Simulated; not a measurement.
# Cu2As(001) (P4/nmm bulk, slab 6 Å thick): simulated STM

Aim: relax Cu2As(001) (P4/nmm bulk, slab 6 Å thick), then simulate its STM images at several biases.

Program: an electronic-structure code. Level of theory: DFT LDA, scalar-relativistic, plane waves, PAW. These are calculated values, not measurements.

### Step 1. The starting structure

Symmetry: P4/nmm, No. 129, tetragonal system. Conventional cell: a = 3.788 Å, b = 3.788 Å, c = 25.942 Å, α = 90.00°, β = 90.00°, γ = 90.00°. Around Cu (site symmetry 2mm) lie 2 As at 2.56 Å and 6 Cu at 2.61 to 2.68 Å. As (site symmetry 4mm) is surrounded by 9 Cu at 2.41 to 2.68 Å. Around Cu (site symmetry 4mm) lie 5 As at 2.41 to 2.68 Å and 4 Cu at 2.61 Å.

Structure file:

```cif
data_structure
_symmetry_space_group_name_H-M 'P4/nmm:1'
_symmetry_Int_Tables_number 129
_cell_length_a 3.7880
_cell_length_b 3.7880
_cell_length_c 25.9420
_cell_angle_alpha 90.000
_cell_angle_beta 90.000
_cell_angle_gamma 90.000
_cell_volume 372.24
loop_
_atom_site_label
_atom_site_type_symbol
_atom_site_symmetry_multiplicity
_atom_site_Wyckoff_symbol
_atom_site_fract_x
_atom_site_fract_y
_atom_site_fract_z
_atom_site_occupancy
Cu1 Cu 4 f 0.00000 0.00000 0.38548 1
As1 As 2 c 0.50000 0.00000 0.45213 1
Cu2 Cu 2 c 0.00000 0.50000 0.45488 1
```

Slab cut from the bulk at the bulk's listed lattice constants, lower half held.

### Step 2. Relaxing the atoms

File input.yaml:

```yaml
crystal:
  lattice:
    - [3.788, 0.0, 0.0]
    - [0.0, 3.788, 0.0]
    - [0.0, 0.0, 25.9419997802]
  atoms:
    - { symbol: Cu, position: [0.0, 0.0, 0.3854752943] }
    - { symbol: Cu, position: [0.5, 0.5, 0.3854752943] }
    - { symbol: As, position: [0.5, 0.0, 0.4521286711] }
    - { symbol: Cu, position: [0.0, 0.5, 0.4548772666] }
    - { symbol: Cu, position: [0.5, 0.0, 0.5451227334] }
    - { symbol: As, position: [0.0, 0.5, 0.5478713289] }
    - { symbol: Cu, position: [0.0, 0.0, 0.6145247057] }
    - { symbol: Cu, position: [0.5, 0.5, 0.6145247057] }
basis:
  ecutwfc: 420.0
  fft_grid_basis: typed
kpoints:
  mp_grid: { grid: [7, 7, 1] }
hamiltonian:
  xc: lda
  pseudopotentials: { kind: paw }
scf:
  occupations: { method: gaussian, width: 0.05 }
output:
  forces: true
  eigenvalues: true
efield:
  axis: 3
  dipole_correction: true
  ramp_width: 0.04
relax:
  adjacent_minimum: "off"
  f_tol: 0.04
  max_steps: 40
  constraints: [{ sites: [0, 1, 2, 3] }]
```

Started as:

```console
dft run input.yaml --threads 1 --pin off --max-ram 2211MiB --backend cpu --events-out ev --progress --plain --runs-dir out
```

The program printed (excerpt; [...] marks lines left out):

```text
Warning: RAYON_NUM_THREADS=1 ignored (pool sized by the plan → 1); use --threads N
[...]
Pseudopotentials: kind: paw
Pseudopotential: Cu, paw, valence charge 19, recommended cutoff 420 eV (normal), Cu.paw
Pseudopotential: As, paw, valence charge 15, recommended cutoff 420 eV (normal), As.paw
Functional definition: SPW92
[...]
Crystal: 8 atoms, lattice volume = 372.240 Å³
Basis set: ecut = 420 eV, 7207 PW (Γ)
Bands: 87, of which v1, the nominal top of the filled ones, is band 72 counted from 1 (71 counted from 0)
Symmetry: 8 space group operations
k-points: 10 of 49
[...]
SCF iter   1: F=—  HF=-48877.142363 eV  |F-HF|=—  |Δ(HF+E_count)|=         —  Δρ=7.76e-3  dr2=2.33e-1  ethr=1.77e-3  p=-0.000 e·Å  D=-2.54e-14 V/Å  ΔV_dip=0.00 eV  dr2_dipole=1.56e-6  V_vac-E_F(+/−)=5.15/5.15 eV  ⟨swp⟩=9.2  Hψ=3956  notcnv=0  defer=26
[...]
relax step   1: F+E_penalty+E_count = -48877.10480070 eV  Δ(F+E_penalty+E_count) = +0.000e0 eV  max|allowed force component| = 9.297e-1 eV/Å  Δτ_max = 0.0000 Å  (8 SCF iters, dr2 threshold 4.00e-5 eV, accepted)
[...]
relax step   4: F+E_penalty+E_count = -48877.39700412 eV  Δ(F+E_penalty+E_count) = -1.180e-2 eV  max|allowed force component| = 7.027e-2 eV/Å  Δτ_max = 0.0437 Å  (6 SCF iters, dr2 threshold 6.35e-5 eV, accepted)
[...]
relax step   5: F+E_penalty+E_count = -48877.39769318 eV  Δ(F+E_penalty+E_count) = -6.891e-4 eV  max|allowed force component| = 2.433e-3 eV/Å  Δτ_max = 0.0135 Å  (8 SCF iters, accepted)
SCF converged after 8 iterations
Free energy (F): -48877.397693 eV
[...]
E sigma→0 (E₀):  -48877.394325 eV
Entropy (-TS):   -0.006736 eV (-0.842 meV/atom)
Fermi energy:    1.070319 eV
Dipole field:    D = 0.011347 V/Å  (p = 0.023342 e·Å, saw-weighted, corrected)
Work function:   Φ+ = 4.6121 eV   Φ− = 4.9064 eV
Levels:          The Fermi level and band energies are counted from a zero that moves with the ramp; work functions are not
[...]
--- Forces (eV/Å), atoms counted from 1 ---
  atom   1  Cu     0.00000000     0.00000000     0.96348189
  atom   2  Cu     0.00000000     0.00000000     0.96348189
  atom   3  As    -0.00000000     0.00000000    -1.29082850
  atom   4  Cu     0.00000000     0.00000000    -0.63865647
  atom   5  Cu     0.00000000     0.00000000     0.00243331
  atom   6  As    -0.00000000     0.00000000     0.00229616
  atom   7  Cu     0.00000000     0.00000000    -0.00110746
  atom   8  Cu     0.00000000     0.00000000    -0.00110746
[...]
--- Band table (eV; the first three rows and the last of 10) ---
[...]
--- Relaxed structure (5 steps of the walk, 5 accepted, 0 SCFs on fresh bases) ---
  F+E_penalty+E_count = -48877.39769318 eV   max|allowed force component| = 2.433e-3 eV/Å
  atoms:
    - { symbol: Cu, position: [0.0, 0.0, 0.38547529429999994] }
    - { symbol: Cu, position: [0.5, 0.5, 0.38547529429999994] }
    - { symbol: As, position: [0.5, 0.0, 0.45212867109999993] }
    - { symbol: Cu, position: [0.0, 0.5, 0.45487726659999994] }
    - { symbol: Cu, position: [0.5, 0.0, 0.5435643687103294] }
    - { symbol: As, position: [-5.402060628066099e-35, 0.5, 0.5475029580987] }
    - { symbol: Cu, position: [-1.3981803978524022e-34, 0.0, 0.6029615022309023] }
    - { symbol: Cu, position: [0.5, 0.5, 0.6029615022309023] }
```

Wall time 6.1 min (1 thread of Arm Neoverse N1, shared host); peak memory 0.63 GiB.

The steps of the relaxation:

```csv
step,E - E(step 1) (eV/cell),largest force component (eV/Å)
1,0.0000,0.9297
2,-0.1798,0.7005
3,-0.2804,0.4201
4,-0.2922,0.0703
5,-0.2929,0.0024
```

Step 1 is the start.

A dipole layer in the vacuum cancels the field that periodic copies would set up if the slab's two faces differ.

Atoms 1, 2, 3, 4, counted from 1, stay fixed.

Read from this run: work function 4.61 eV (top face), 4.91 eV (bottom face); dipole along +c 0.023 e·Å per cell.

### Step 3. Densities by energy window

The windows are in eV from the zero of bias; a denser mesh resolves them.

File input.yaml:

```yaml
crystal:
  lattice:
    - [3.788, 0.0, 0.0]
    - [0.0, 3.788, 0.0]
    - [0.0, 0.0, 25.9419997802]
  atoms:
    - { symbol: Cu, position: [0.0, 0.0, 0.3854752943] }
    - { symbol: Cu, position: [0.5, 0.5, 0.3854752943] }
    - { symbol: As, position: [0.5, 0.0, 0.4521286711] }
    - { symbol: Cu, position: [0.0, 0.5, 0.4548772666] }
    - { symbol: Cu, position: [0.5, 0.0, 0.5435643687] }
    - { symbol: As, position: [0.0, 0.5, 0.5475029581] }
    - { symbol: Cu, position: [0.0, 0.0, 0.6029615022] }
    - { symbol: Cu, position: [0.5, 0.5, 0.6029615022] }
basis:
  ecutwfc: 420.0
  fft_grid_basis: typed
kpoints:
  mp_grid: { grid: [13, 13, 1] }
hamiltonian:
  xc: lda
  pseudopotentials: { kind: paw }
scf:
  occupations: { method: gaussian, width: 0.05 }
output:
  forces: true
  eigenvalues: true
  band_densities:
    - { e_range: [-2.0, -1.0] }
    - { e_range: [-1.0, -0.5] }
    - { e_range: [-0.5, -0.25] }
    - { e_range: [-0.25, 0.0] }
    - { e_range: [0.0, 0.25] }
    - { e_range: [0.25, 0.5] }
    - { e_range: [0.5, 1.0] }
    - { e_range: [1.0, 1.5] }
  band_residual_tolerance: 1.0e-05
  write_potential: true
  elf: true
  write_density: true
  volumetric_format: npy
efield:
  axis: 3
  dipole_correction: true
  ramp_width: 0.04
checkpoint:
  read: start.run
  write: ck
  compress: false
  write_wavefunctions: false
  write_every: 100000
```

Started as:

```console
dft run input.yaml --threads 1 --pin off --max-ram 2211MiB --backend cpu --events-out ev --progress --plain --runs-dir out
```

The program printed:

```text
Warning: RAYON_NUM_THREADS=1 ignored (pool sized by the plan → 1); use --threads N
Engine: dft, aarch64-unknown-linux-gnu
[... 4 set-up lines as earlier in the session ...]
  exchange = slater_x
  correlation = pw_c
Crystal: 8 atoms, lattice volume = 372.240 Å³
Basis set: ecut = 420 eV, 7207 PW (Γ)
Bands: 87, of which v1, the nominal top of the filled ones, is band 72 counted from 1 (71 counted from 0)
[... 1 set-up line as earlier in the session ...]
Space group: P4mm (ITA 99), of the structure as read, at distance tolerance 7.2e-5 Å
k-points: 28 of 169
Non-local potential: Cu, projectors of the file, l = 0: 3, l = 1: 2, l = 2: 3, l = 3: 1
Non-local potential: As, projectors of the file, l = 0: 2, l = 1: 2, l = 2: 3, l = 3: 1
PAW form: soft (Blöchl's): semilocal exchange-correlation on the pseudo side does not see the compensation charge
PAW frozen core: Cu, regenerated for the run's functional, and the local potential with it (the file was generated under x = pbe(κ = 0.804, μ = 0.2195149727645171), c = pbe(β = 0.06672455060314922))
PAW frozen core: As, regenerated for the run's functional, and the local potential with it (the file was generated under x = pbe(κ = 0.804, μ = 0.2195149727645171), c = pbe(β = 0.06672455060314922))
PAW one-centre angular grid: Cu, 590 points (default); XC on 64 Gauss nodes
PAW one-centre angular grid: As, 590 points (default); XC on 64 Gauss nodes
Initial density: read from a saved state, or passed on in memory by an earlier SCF of this step, an earlier step, the calling program or the single point that the run made first
Stability of the state it starts from, as read at its close in the unpolarized treatment: not read negative (Ritz values of 1 − χ₀K, real part plus size of imaginary part, from 1.2 to 1.3, by its mixing steps under the symmetry group of the SCF that read it)
Initial wavefunctions: pseudopotential atomic-orbital guess
Functional: x = slater, c = lda
iter 1 solved again at ethr=4.17e-6 eV; its pass at ethr=3.10e-3 eV (dr2=6.01e-3 eV) is discarded
SCF iter   1: F=—  HF=-48877.445894 eV  |F-HF|=—  |Δ(HF+E_count)|=         —  Δρ=5.90e-4  dr2=5.35e-3  ethr=4.17e-6  p=0.023 e·Å  D=1.13e-2 V/Å  ΔV_dip=-0.29 eV  dr2_dipole=1.60e-3  V_vac-E_F(+/−)=4.59/4.88 eV  ⟨swp⟩=3.7  Hψ=17245  notcnv=0
efield: sawtooth ramp at fractional position 0.9800 (handed on by an earlier solve), width 0.0400; the density the first Hamiltonian is built on has a dipole p = 0.023 e·Å; the dipole correction subtracts the counter field D = 1.13e-2 V/Å, which shifts the + side's vacuum level by -0.29 eV against the − side's; the planar-averaged density in the ramp window peaks in size at 1.5e-5 e/Å³
preconditioner: auto → LDOS  [insulator: Δε(μ)=0.057 eV  Ē_g=8.085 eV  σ=0.050 eV  W_gap=0.51  n_scr=70 (ndim 8)  ℏωp=16.8 eV  f_vac=0.659  D(μ)=3.88/eV (n_scr^D=10)  ε∞_Penn≈5.3  β→1.0]
SCF iter   2: F=—  HF=-48877.445520 eV  |F-HF|=—  |Δ(HF+E_count)|=   3.74e-4  Δρ=8.25e-4  dr2=1.64e-3  ethr=3.71e-6  p=0.018 e·Å  D=8.95e-3 V/Å  ΔV_dip=-0.23 eV  dr2_dipole=5.76e-7  V_vac-E_F(+/−)=4.61/4.85 eV  ⟨swp⟩=2.1  Hψ=3986  notcnv=0  defer=1
SCF iter   3: F=—  HF=-48877.445466 eV  |F-HF|=—  |Δ(HF+E_count)|=   5.38e-5  Δρ=7.85e-4  dr2=1.36e-3  ethr=1.14e-6  p=0.020 e·Å  D=9.51e-3 V/Å  ΔV_dip=-0.25 eV  dr2_dipole=1.14e-5  V_vac-E_F(+/−)=4.61/4.86 eV  ⟨swp⟩=2.0  Hψ=4720  notcnv=0  defer=1
SCF iter   4: F=—  HF=-48877.445213 eV  |F-HF|=—  |Δ(HF+E_count)|=   2.53e-4  Δρ=2.39e-4  dr2=1.58e-4  ethr=9.48e-7  p=0.019 e·Å  D=9.24e-3 V/Å  ΔV_dip=-0.24 eV  dr2_dipole=7.01e-6  V_vac-E_F(+/−)=4.61/4.85 eV  ⟨swp⟩=2.0  Hψ=3117  notcnv=0  defer=1
SCF iter   5: F=—  HF=-48877.445192 eV  |F-HF|=—  |Δ(HF+E_count)|=   2.02e-5  Δρ=6.21e-5  dr2=1.30e-5  ethr=1.10e-7  p=0.019 e·Å  D=9.07e-3 V/Å  ΔV_dip=-0.24 eV  dr2_dipole=1.46e-6  V_vac-E_F(+/−)=4.61/4.85 eV  ⟨swp⟩=2.0  Hψ=3318  notcnv=0  defer=1
SCF iter   6: F=—  HF=-48877.444912 eV  |F-HF|=—  |Δ(HF+E_count)|=   2.81e-4  Δρ=2.75e-5  dr2=2.70e-6  ethr=9.02e-9  p=0.018 e·Å  D=8.98e-3 V/Å  ΔV_dip=-0.23 eV  dr2_dipole=2.96e-7  V_vac-E_F(+/−)=4.62/4.85 eV  ⟨swp⟩=2.2  Hψ=4055  notcnv=0  defer=1
SCF iter   7: F=-48877.444913 eV  HF=-48877.444913 eV  |F-HF|=3.65e-7  |Δ(HF+E_count)|=   1.13e-6  Δρ=4.07e-6  dr2=7.36e-8  ethr=6.94e-11  p=0.018 e·Å  D=8.94e-3 V/Å  ΔV_dip=-0.23 eV  dr2_dipole=6.95e-9  V_vac-E_F(+/−)=4.62/4.85 eV  ⟨swp⟩=27.6  Hψ=24011  notcnv=0
SCF 1 converged in 7 iterations: F = -48877.444913 eV  dr2 = 7.36e-8
WARN: The output density's exchange-correlation potential varies sharply where the density is thin. Do not read a vacuum level from v_tot or v_xc, or from such a field of the output density. On a cell that repeats whose density bears no net charge and no dipole along the vacuum's axis use v_es (v_loc + v_h of the components); under efield.dipole_correction with no amplitude use v_es + v_field, which holds any external_charges[].barrier, or the levels of the report's work_function block, which leave it out; under a non-zero efield.amplitude the vacuum is tilted and has no level; on a cell that repeats and bears such a dipole with no correction it is tilted too, and efield.dipole_correction with no amplitude gives each side of its ramp a level where efield: is served; in a cell that repeats whose density bears a net charge (total_charge, or a fill off its count) it is curved and has none; of a slab under crystal.periodic whose density bears no net charge use v_es, which has a level on each side, short of where the two are joined; of another it falls or rises all the way out and has none; of a slab beside external_charges read slab_vacuum_level instead, which it has where they leave it neutral. The grid or the basis barely resolves most such structure, and the values can differ between equally converged runs; as a rule a tighter scf.convergence.dr2_threshold does not remove it. Where the density itself ripples (under the LDA too) a higher basis.ecutwfc lessens it. The files hold the spikes' plane waves up to the density's cutoff. Files: v_tot_of_output_density and the like, and their columns of v_z.tsv (output.write_potential); v_xc_of_output_density and the like, and their columns of v_comp_z.tsv (output.write_potential_components). Measured: with its Gaussian average of σ = 0.25 Å subtracted twice, the exchange-correlation potential is over 0.1 eV at 80 of the grid points where the equally averaged density (valence and model cores) is under 1e-3 e/Å³, and 0.186 eV at the most among them, at an averaged density of 5.6e-6 e/Å³. The input density's (outcome.potential() and, of a run that writes arrays, v_tot and v_xc) is over 0.1 eV, so measured, at 816 points of its own thin density, 0.189 eV at the most. See output.write_potential in the manual, Limitations
SCF converged after 7 iterations
Free energy (F): -48877.444913 eV
Harris-Foulkes:  -48877.444913 eV  (|F-HF|=3.65e-7)
Internal energy: -48877.439777 eV  (E = F + TS)
E sigma→0 (E₀):  -48877.442345 eV
Entropy (-TS):   -0.005136 eV (-0.642 meV/atom)
Fermi energy:    1.097466 eV
Dipole field:    D = 0.008858 V/Å  (p = 0.018222 e·Å, saw-weighted, corrected)
Work function:   Φ+ = 4.6177 eV   Φ− = 4.8475 eV
Levels:          The Fermi level and band energies are counted from a zero that moves with the ramp; work functions are not
--- Per-component energies (eV) ---
  E_band       = -4686.874795
  E_kinetic    = 2009.566688
  E_local      = -309249.797066  (includes V_loc(G=0)·N_el)
  E_nonlocal   = 1062.509590
  E_hartree    = 152319.109380
  E_xc         = -686.045693
  E_vxc        = -844.070717  (∫ρ·V_xc dr)
  E_paw        = -13091.334388  (= ΣΔE_a)
  E_vpaw       = -2303.446298  (= ΣTr[D̂ρ^β])
  E_aug_tail   = 0.001294  (compensation charges beyond the density's cutoff)
  E_efield     = 0.000081  (sawtooth field / dipole correction)
  E_vefield    = 0.109210  (∫n·V_field dr)
  E_ewald      = 118751.701916
  E_core_change = 6.848421  (= ΣΔE_core)
  E_smearing   = -0.005136  (= −TS)
  E_closure    = 0.000000  (closes the sum)
  Σ components = -48877.444913   (vs F -48877.444913, Δ=0.00e0)
--- Forces (eV/Å), atoms counted from 1 ---
  atom   1  Cu    -0.00000000     0.00000000     0.96465850
  atom   2  Cu     0.00000000     0.00000000     0.96465850
  atom   3  As    -0.00000000     0.00000000    -1.24978245
  atom   4  Cu     0.00000000     0.00000000    -0.57371695
  atom   5  Cu    -0.00000000     0.00000000    -0.00466287
  atom   6  As     0.00000000     0.00000000    -0.07966133
  atom   7  Cu     0.00000000     0.00000000    -0.01076035
  atom   8  Cu    -0.00000000     0.00000000    -0.01076035
  max |Σ_I F_I| component: 2.73e-5 eV/Å
--- Band table (eV; the first three rows and the last of 28) ---
  k-point 0: bands = ["-110.9686", "-110.8841", "-110.8797", "-110.8562", "-110.4694", "-110.4646", "-68.8458", "-68.7856", "-68.7856", "-68.7675", "-68.7675", "-68.7160", "-68.6906", "-68.6886", "-68.6641", "-68.6641", "-68.6609", "-68.6609", "-68.3299", "-68.3299", "-68.2843", "-68.2792", "-68.2742", "-68.2742", "-35.0495", "-35.0425", "-35.0337", "-35.0337", "-35.0285", "-34.9608", "-34.9602", "-34.9499", "-34.9477", "-34.9477", "-12.2256", "-11.0485", "-5.3806", "-4.7026", "-3.6764", "-3.5586", "-3.5586", "-3.0908", "-3.0092", "-2.9270", "-2.7875", "-2.7875", "-2.5150", "-2.4684", "-2.4141", "-2.4141", "-2.3452", "-1.8583", "-1.7984", "-1.7605", "-1.7605", "-1.7437", "-1.3599", "-1.3355", "-1.2971", "-1.2971", "-1.1829", "-1.0284", "-1.0284", "-0.9731", "-0.9063", "-0.8632", "-0.8358", "-0.4883", "0.0086", "0.0086", "0.4000", "0.7064", "1.0109", "1.0109", "3.0336", "4.2457", "5.3081", "5.4825", "5.6228", "6.2205", "6.2341", "6.4424", "6.4424", "6.5025", "7.2010", "7.2010", "7.7717"]
  k-point 1: bands = ["-110.9686", "-110.8841", "-110.8798", "-110.8562", "-110.4693", "-110.4647", "-68.8459", "-68.7854", "-68.7853", "-68.7676", "-68.7676", "-68.7160", "-68.6904", "-68.6885", "-68.6641", "-68.6641", "-68.6611", "-68.6610", "-68.3297", "-68.3297", "-68.2843", "-68.2792", "-68.2744", "-68.2744", "-35.0494", "-35.0425", "-35.0337", "-35.0337", "-35.0284", "-34.9607", "-34.9603", "-34.9499", "-34.9477", "-34.9477", "-12.1807", "-11.0156", "-5.3345", "-4.7139", "-3.7846", "-3.5825", "-3.5319", "-3.0911", "-3.0824", "-2.9345", "-2.8174", "-2.7993", "-2.5237", "-2.4671", "-2.4064", "-2.3811", "-2.3339", "-1.8837", "-1.8344", "-1.7710", "-1.7365", "-1.6774", "-1.4040", "-1.3315", "-1.3038", "-1.3028", "-1.1955", "-1.0708", "-1.0402", "-0.9811", "-0.9568", "-0.8672", "-0.8496", "-0.5488", "-0.1945", "0.1175", "0.3922", "0.7851", "1.0553", "1.1056", "3.3498", "4.1976", "5.2205", "5.6483", "5.6825", "6.0234", "6.2670", "6.3280", "6.5255", "6.6869", "6.9236", "7.2133", "7.8591"]
  k-point 2: bands = ["-110.9686", "-110.8839", "-110.8800", "-110.8562", "-110.4691", "-110.4649", "-68.8462", "-68.7850", "-68.7847", "-68.7680", "-68.7680", "-68.7160", "-68.6900", "-68.6880", "-68.6642", "-68.6641", "-68.6618", "-68.6613", "-68.3291", "-68.3290", "-68.2840", "-68.2794", "-68.2751", "-68.2751", "-35.0490", "-35.0426", "-35.0338", "-35.0337", "-35.0283", "-34.9604", "-34.9603", "-34.9497", "-34.9478", "-34.9477", "-12.0491", "-10.9229", "-5.2058", "-4.8227", "-4.0143", "-3.6441", "-3.5453", "-3.3025", "-3.0661", "-2.8962", "-2.8876", "-2.7969", "-2.5181", "-2.4751", "-2.3800", "-2.3210", "-2.2876", "-1.9173", "-1.8841", "-1.7451", "-1.7193", "-1.5893", "-1.5026", "-1.3463", "-1.3238", "-1.3084", "-1.2405", "-1.1496", "-1.1186", "-1.0212", "-1.0106", "-0.9433", "-0.8904", "-0.6881", "-0.2745", "0.0005", "0.3886", "0.9606", "1.3617", "1.3851", "3.8440", "3.9239", "5.0505", "5.4108", "5.8720", "5.9025", "6.4500", "6.4782", "6.7610", "6.8421", "7.1956", "7.2377", "7.9907"]
  k-point 27: bands = ["-110.9681", "-110.8822", "-110.8821", "-110.8562", "-110.4671", "-110.4670", "-68.8502", "-68.7895", "-68.7815", "-68.7815", "-68.7529", "-68.7162", "-68.6838", "-68.6837", "-68.6792", "-68.6644", "-68.6644", "-68.6519", "-68.3435", "-68.3079", "-68.2961", "-68.2816", "-68.2815", "-68.2616", "-35.0454", "-35.0438", "-35.0344", "-35.0344", "-35.0268", "-34.9615", "-34.9569", "-34.9485", "-34.9482", "-34.9482", "-10.5328", "-10.0286", "-5.1130", "-5.0601", "-4.3253", "-4.1985", "-3.6852", "-3.4829", "-2.9544", "-2.9418", "-2.8687", "-2.4308", "-2.3057", "-2.2624", "-2.2308", "-2.0938", "-2.0736", "-1.9185", "-1.8860", "-1.8462", "-1.8197", "-1.8080", "-1.6688", "-1.6494", "-1.4589", "-1.4081", "-1.3289", "-1.2465", "-1.1812", "-1.1385", "-1.0859", "-0.9936", "-0.9290", "-0.8657", "-0.7891", "-0.7284", "-0.4439", "-0.2953", "-0.1875", "0.1895", "3.3231", "3.3424", "3.4483", "3.8173", "4.4768", "4.9988", "6.8441", "7.3978", "7.4432", "8.0573", "8.9275", "9.6158", "9.6410"]
--- Band densities, each state counted as filled ---
  window                                       electrons  max residual (eV)  cut levels
  e_range: [-2, -1]                             5.739645             3.4e-9           0
  e_range: [-1, -0.5]                           1.573964             2.4e-9           0
  e_range: [-0.5, -0.25]                        0.674556             3.2e-9           0
  e_range: [-0.25, 0]                           0.875740             3.4e-9           0
  e_range: [0, 0.25]                            1.278107             2.9e-6           0
  e_range: [0.25, 0.5]                          0.946746             2.2e-6           0
  e_range: [0.5, 1]                             1.230769             2.9e-6           0
  e_range: [1, 1.5]                             1.088757             3.3e-6           0
```

It took 4.5 min on 1 thread of Arm Neoverse N1, shared host; peak memory 0.9 GiB.

From the log: work function 4.62 eV (top face), 4.85 eV (bottom face); dipole along +c 0.018 e·Å per cell.

band_densities.tsv:

```
# window	n_electrons	max_residual_ev	n_cut_levels
# fermi_ev = 1.097466
# range_zeros_ev = 1.097466
# range_zeros_ev: from where a range's energies are measured, in spin up and in spin down where the run solves two channels
e_range_-2_-1	5.739645	3.396e-9	0
e_range_-1_-0.5	1.573964	2.366e-9	0
e_range_-0.5_-0.25	0.674556	3.178e-9	0
e_range_-0.25_0	0.875740	3.375e-9	0
e_range_0_0.25	1.278107	2.883e-6	0
e_range_0.25_0.5	0.946746	2.186e-6	0
e_range_0.5_1	1.230769	2.910e-6	0
e_range_1_1.5	1.088757	3.266e-6	0
```

(Part 1 of 2 ends here.)
